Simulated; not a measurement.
# HfB: stress in a strained cell

Aim: deform HfB (equal xx and yy strain of -2 %) and compute stress, forces and field gradients with LAPW, PAW and all-electron datasets made for the crystal.

Computed with an electronic-structure code (DFT LDA, scalar-relativistic, unless a step's input says otherwise).

## Step 1: The system as given

Symmetry: Fm-3m, No. 225, cubic system. The conventional cell has a = 4.620 Å, b = 4.620 Å, c = 4.620 Å, α = 90.00°, β = 90.00°, γ = 90.00°. Hf (site symmetry m-3m) has 6 B at 2.31 Å as nearest neighbours. B (site symmetry m-3m) has 6 Hf at 2.31 Å as nearest neighbours.

Coordinates:

```
CELL_PARAMETERS angstrom
0.00000 2.31000 2.31000
2.31000 0.00000 2.31000
2.31000 2.31000 0.00000
ATOMIC_POSITIONS crystal
Hf 0.50000 0.50000 0.50000
B 0.00000 0.00000 0.00000
```

Atoms are numbered in the order of the input: Hf1, B2.

## Step 2: The deformed structure

Space group Fm-3m before, I4/mmm after.

## Step 3: LAPW, all electrons

File input.yaml:

```yaml
crystal:
  lattice:
    - [0.0, 2.2638, 2.31]
    - [2.2638, 0.0, 2.31]
    - [2.2638, 2.2638, 0.0]
  atoms:
    - { symbol: Hf, position: [0.5, 0.5, 0.5] }
    - { symbol: B, position: [0.0, 0.0, 0.0] }
kpoints:
  mp_grid: { grid: [15, 15, 15] }
  band_path:
    path:
      - [0.0, 0.0, 0.0]
      - [0.0, 0.5, 0.5]
      - [0.25, 0.75, 0.5]
      - [0.0, 0.5, 0.0]
      - [0.0, 0.0, 0.0]
      - [0.5, 0.5, 0.0]
      - [0.37005, 0.62995, 0.0]
      - [-0.37005, 0.37005, 0.0]
      - [0.0, 0.0, 0.0]
    npoints: 5
scf:
  occupations: { method: fermi_dirac, width: 0.05 }
hamiltonian:
  xc: lda
  pseudopotentials: { kind: all_electron, lapw: { basis_error: 0.00025 } }
output:
  forces: true
  stress: true
  eigenvalues: true
```

Started as:

```bash
$ dft run input.yaml --threads 1 --pin off --max-ram 3072MiB --backend cpu --events-out ev --progress --plain --runs-dir out
```

The program printed (excerpt; [...] marks lines left out):

```text
LAPW: plane waves up to 9.586 Å⁻¹, error target 2.5e-4 eV per atom; small_component_spin mean_spin; B in spheres of 0.896 Å, 5 of its electrons in bands, Dirac shells []; Hf in spheres of 1.368 Å, 42 of its electrons in bands, Dirac shells []
[...]
Pseudopotentials: kind: all_electron
Pseudopotential: Hf, LAPW, valence charge 42, Koelling and Harmon's equation, gaussian nucleus
Pseudopotential: B, LAPW, valence charge 5, Koelling and Harmon's equation, gaussian nucleus
Functional definition: SPW92
[...]
Crystal: 2 atoms, lattice volume = 23.677 Å³
Basis set: ecut = 350.1379556889498 eV, 339 PW (Γ), exchange–correlation at level 2
Bands: 29, of which v1, the nominal top of the filled ones, is band 24 counted from 1 (23 counted from 0)
Symmetry: 16 space group operations
Space group: I4/mmm (ITA 139), of the structure as read, at distance tolerance 2.9e-5 Å
k-points: 288 of 3375
[...]
SCF iter   1: F=—  HF=-410677.569212 eV  |F-HF|=—  |Δ(HF+E_count)|=         —  Δρ=8.34e-2  dr2=2.25e0  ethr=4.79e-3  ⟨swp⟩=2.0  Hψ=50771  notcnv=0
[...]
the basis was enlarged: its passes take 736.7 KiB over the memory plan, 1 of 1 planned eigensolver slots
[...]
SCF iter   9: F=-410676.587644 eV  HF=-410676.587644 eV  |F-HF|=8.44e-9  |Δ(HF+E_count)|=   8.43e-8  Δρ=8.95e-6  dr2=1.41e-8  ethr=7.13e-10  ⟨swp⟩=2.9  Hψ=24571  notcnv=0
[...]
NSCF: frozen V_eff on 41 k-points
SCF converged after 9 iterations
Free energy (F): -410676.587644 eV
[...]
E sigma→0 (E₀):  -410676.583574 eV
Entropy (-TS):   -0.008139 eV (-4.069 meV/atom)
Fermi energy:    20.618379 eV
[...]
--- Forces (eV/Å), atoms counted from 1 ---
  atom   1  Hf    -0.00000000     0.00000000     0.00000000
  atom   2  B     -0.00000000     0.00000000     0.00000000
[...]
--- Stress (GPa, compression-positive) ---
       33.148567       0.000000       0.000000
        0.000000      33.148567       0.000000
        0.000000       0.000000      22.211320
  P = ⅓ Tr σ = 29.5028 GPa (295.028 kbar)
--- Band table (eV; the first three rows and the last of 288) ---
[...]
```

It took 79 s on 1 thread of Arm Neoverse V1, shared host; peak memory 0.95 GiB.

In short: pressure 29.50 GPa; no gap.

## Step 4: PAW on the default files

File input.yaml:

```yaml
crystal:
  lattice:
    - [0.0, 2.2638, 2.31]
    - [2.2638, 0.0, 2.31]
    - [2.2638, 2.2638, 0.0]
  atoms:
    - { symbol: Hf, position: [0.5, 0.5, 0.5] }
    - { symbol: B, position: [0.0, 0.0, 0.0] }
kpoints:
  mp_grid: { grid: [15, 15, 15] }
scf:
  occupations: { method: fermi_dirac, width: 0.05 }
hamiltonian:
  xc: lda
  pseudopotentials: { kind: paw }
output:
  forces: true
  stress: true
  eigenvalues: true
  efg: { contact_densities: true }
  write_density: true
  write_potential: true
  elf: true
  volumetric_format: npy
```

Started as:

```bash
$ dft run input.yaml --threads 1 --pin off --max-ram 3072MiB --backend cpu --events-out ev --progress --plain --runs-dir out
```

The program printed (excerpt; [...] marks lines left out):

```text
Hf: output.efg is read without spin–orbit coupling, which moves field gradients at and beside such atoms by some per cent and up to a factor of two; PAW files take it under magnetization.noncollinear and magnetization.spin_orbit
[...]
Pseudopotentials: kind: paw
Pseudopotential: Hf, paw, valence charge 26, recommended cutoff 420 eV (normal)
Pseudopotential: B, paw, valence charge 3, recommended cutoff 420 eV (normal)
[... 1 set-up line as earlier in the session ...]
[...]
Crystal: 2 atoms, lattice volume = 23.677 Å³
Basis set: ecut = 420 eV, 475 PW (Γ)
Bands: 19, of which v1, the nominal top of the filled ones, is band 15 counted from 1 (14 counted from 0)
[... 2 set-up lines as earlier in the session ...]
k-points: 288 of 3375
[...]
  atom   1  Hf     0.00000000     0.00000000     0.00000000
  atom   2  B     -0.00000000     0.00000000    -0.00000000
[...]
--- Stress (GPa, compression-positive) ---
       33.088617       0.000000       0.000000
        0.000000      33.088617       0.000000
        0.000000       0.000000      22.159534
  P = ⅓ Tr σ = 29.4456 GPa (294.456 kbar)
--- PAW observables at the nuclei: V_zz in 10²¹ V/m², potentials from the cell's mean, atoms counted from 1 ---
  atom   1  Hf V_zz =    +3.818737   η = 0.0000   by run symmetry: allowed
            electrostatic potential = -14186.679202 V   contact ρ = 7500219.215133 e/Å³
  atom   2  B  V_zz =    +0.045038   η = 0.0000   by run symmetry: allowed
            electrostatic potential = -339.119346 V   contact ρ = 478.254029 e/Å³
--- Band table (eV; the first three rows and the last of 288) ---
  k-point 0: bands = ["-39.5209", "-8.0129", "-8.0129", "-8.0045", "10.4443", "10.4462", "10.4462", "10.4482", "10.5491", "10.5521", "10.5521", "10.6195", "22.1527", "22.4080", "22.4080", "24.2663", "24.3139", "24.4295", "24.4295"]
[...]
```

Run time: 11 s. Hardware: 1 thread of Arm Neoverse V1, shared host; peak memory 0.45 GiB.

Read from it: pressure 29.45 GPa; no gap; Vzz Hf1 3.82 (η = 0.00), B2 0.05 (η = 0.00) (10²¹ V/m²).

The fields are shown in the conventional cell of this run's space group, carried over from its grid by interpolation.

Density in a lattice plane of the grid's cell (edges 3.20 and 4.62 Å, at 0.000 of the third edge), which holds Hf and B.

Ten even steps from '0' (0.16 e/Å³) to '9' (32.94 e/Å³):
```
0000000000000000
0000000000000000
0000000000000000
0000000000000000
0000000000000000
0000000000000000
1100000000000001
4320000000000023
8741000000000147
9952000000000259
8741000000000147
4320000000000023
1100000000000001
0000000000000000
0000000000000000
0000000000000000
0000000000000000
0000000000000000
0000000000000000
0000000000000000
```
Columns run along the first of these edges and rows up along the second, over one cell in 16 and 20 even steps from the bottom left corner. Atoms in the plane (fractional): Hf at (0.00, 0.50), B at (0.00, 0.00).

ELF in the same plane.

Ten even steps from '0' (0.02) to '9' (0.84):
```
0148875333578841
4578875333578875
7788865434568887
6666654444456666
2222233444332222
4421112343211124
8763111333111367
9996311232113699
9998521232125899
9999621232126999
9998521232125899
9996311232113699
8763111333111367
4421112343211124
2222233444332222
6666654444456666
7788865434568887
4578875333578875
0148875333578841
0037875333578730
```
Columns run along the first of these edges and rows up along the second, over one cell in 16 and 20 even steps from the bottom left corner. Atoms in the plane (fractional): Hf at (0.00, 0.50), B at (0.00, 0.00).

Both are smooth fields of the valence electrons: close to the nuclei they are not physical.

Outside the cores ELF peaks at 0.76 beside B, off the lines to its neighbours, 0.8 Å from B.

## Step 5: All-electron PAW on datasets made for the crystal

Changes to input.yaml since step 4:

```diff
@@ -14,3 +14,3 @@
   xc: lda
-  pseudopotentials: { kind: paw }
+  pseudopotentials: { kind: all_electron, datasets: crystal }
 output:
@@ -20,5 +20 @@
   efg: { contact_densities: true }
-  write_density: true
-  write_potential: true
-  elf: true
-  volumetric_format: npy
```

Started as:

```bash
$ dft run input.yaml --threads 1 --pin off --max-ram 3072MiB --backend cpu --events-out ev --progress --plain --runs-dir out
```

The program printed (excerpt; [...] marks lines left out):

```text
[...]
Hf: output.efg is read without spin–orbit coupling, which moves field gradients at and beside such atoms by some per cent and up to a factor of two; PAW files take it under magnetization.noncollinear and magnetization.spin_orbit
[...]
[... 1 set-up line as earlier in the session ...]
Pseudopotential: Hf, paw, valence charge 26, recommended cutoff 400 eV (normal), Koelling and Harmon's equation, gaussian nucleus
Pseudopotential: B, paw, valence charge 3, recommended cutoff 400 eV (normal), Koelling and Harmon's equation, gaussian nucleus
[... 1 set-up line as earlier in the session ...]
[...]
Crystal: 2 atoms, lattice volume = 23.677 Å³
Basis set: ecut = 400 eV, 411 PW (Γ)
Bands: 19, of which v1, the nominal top of the filled ones, is band 15 counted from 1 (14 counted from 0)
[... 2 set-up lines as earlier in the session ...]
[...]
  atom   1  Hf     0.00000000     0.00000000    -0.00000000
  atom   2  B     -0.00000000     0.00000000    -0.00000000
[...]
--- Stress (GPa, compression-positive) ---
       33.149507       0.000000       0.000000
        0.000000      33.149507       0.000000
        0.000000      -0.000000      22.212149
  P = ⅓ Tr σ = 29.5037 GPa (295.037 kbar)
--- PAW observables at the nuclei: V_zz in 10²¹ V/m², potentials from the cell's mean, atoms counted from 1 ---
  atom   1  Hf V_zz =    +3.939990   η = 0.0000   by run symmetry: allowed
            electrostatic potential = -14180.824478 V   contact ρ = 7496567.167537 e/Å³
  atom   2  B  V_zz =    +0.044842   η = 0.0000   by run symmetry: allowed
            electrostatic potential = -337.049609 V   contact ρ = 478.286446 e/Å³
--- Band table (eV; the first three rows and the last of 288) ---
  k-point 0: bands = ["-39.1094", "-7.6033", "-7.6033", "-7.5949", "10.8678", "10.8696", "10.8696", "10.8724", "10.9732", "10.9762", "10.9762", "11.0261", "22.5570", "22.8122", "22.8122", "24.6769", "24.7200"]
[...]
```

Wall time 32 s (1 thread of Arm Neoverse V1, shared host); peak memory 0.8 GiB.

Result: pressure 29.50 GPa; no gap; Vzz Hf1 3.94 (η = 0.00), B2 0.04 (η = 0.00) (10²¹ V/m²).

## Step 6: Stress and forces compared

Stress (GPa, compression positive):

| method | xx | yy | zz | yz | xz | xy |
| --- | --- | --- | --- | --- | --- | --- |
| LAPW | 33.15 | 33.15 | 22.21 | 0.00 | 0.00 | 0.00 |
| PAW | 33.09 | 33.09 | 22.16 | 0.00 | 0.00 | 0.00 |
| crystal datasets | 33.15 | 33.15 | 22.21 | 0.00 | 0.00 | 0.00 |

| method | pressure (GPa) | Vzz Hf1 (10²¹ V/m²) | Vzz B2 (10²¹ V/m²) | SCF cycles, all passes |
| --- | --- | --- | --- | --- |
| LAPW | 29.50 | – | – | 9 |
| PAW | 29.45 | 3.82 | 0.05 | 6 |
| crystal datasets | 29.50 | 3.94 | 0.04 | 9 |

## Step 7: Results

| quantity | value |
| --- | --- |
| pressure | LAPW 29.50, PAW 29.45, crystal datasets 29.50 GPa |
| largest shear or deviatoric stress (LAPW) | 7.29 GPa |

What this shows: The largest part of the stress beyond the pressure is 7.29 GPa in size, in the zz component; the atoms are carried along and not relaxed. No run of the undeformed cell stands beside it, so the pressure holds what the given cell had before the change. PAW: stress within 0.06 GPa of LAPW. Crystal datasets: stress within 0.01 GPa of LAPW. Spin-orbit coupling is left out, though the cell holds Hf; in elements this heavy it can shift bands and gaps by tenths of an eV.
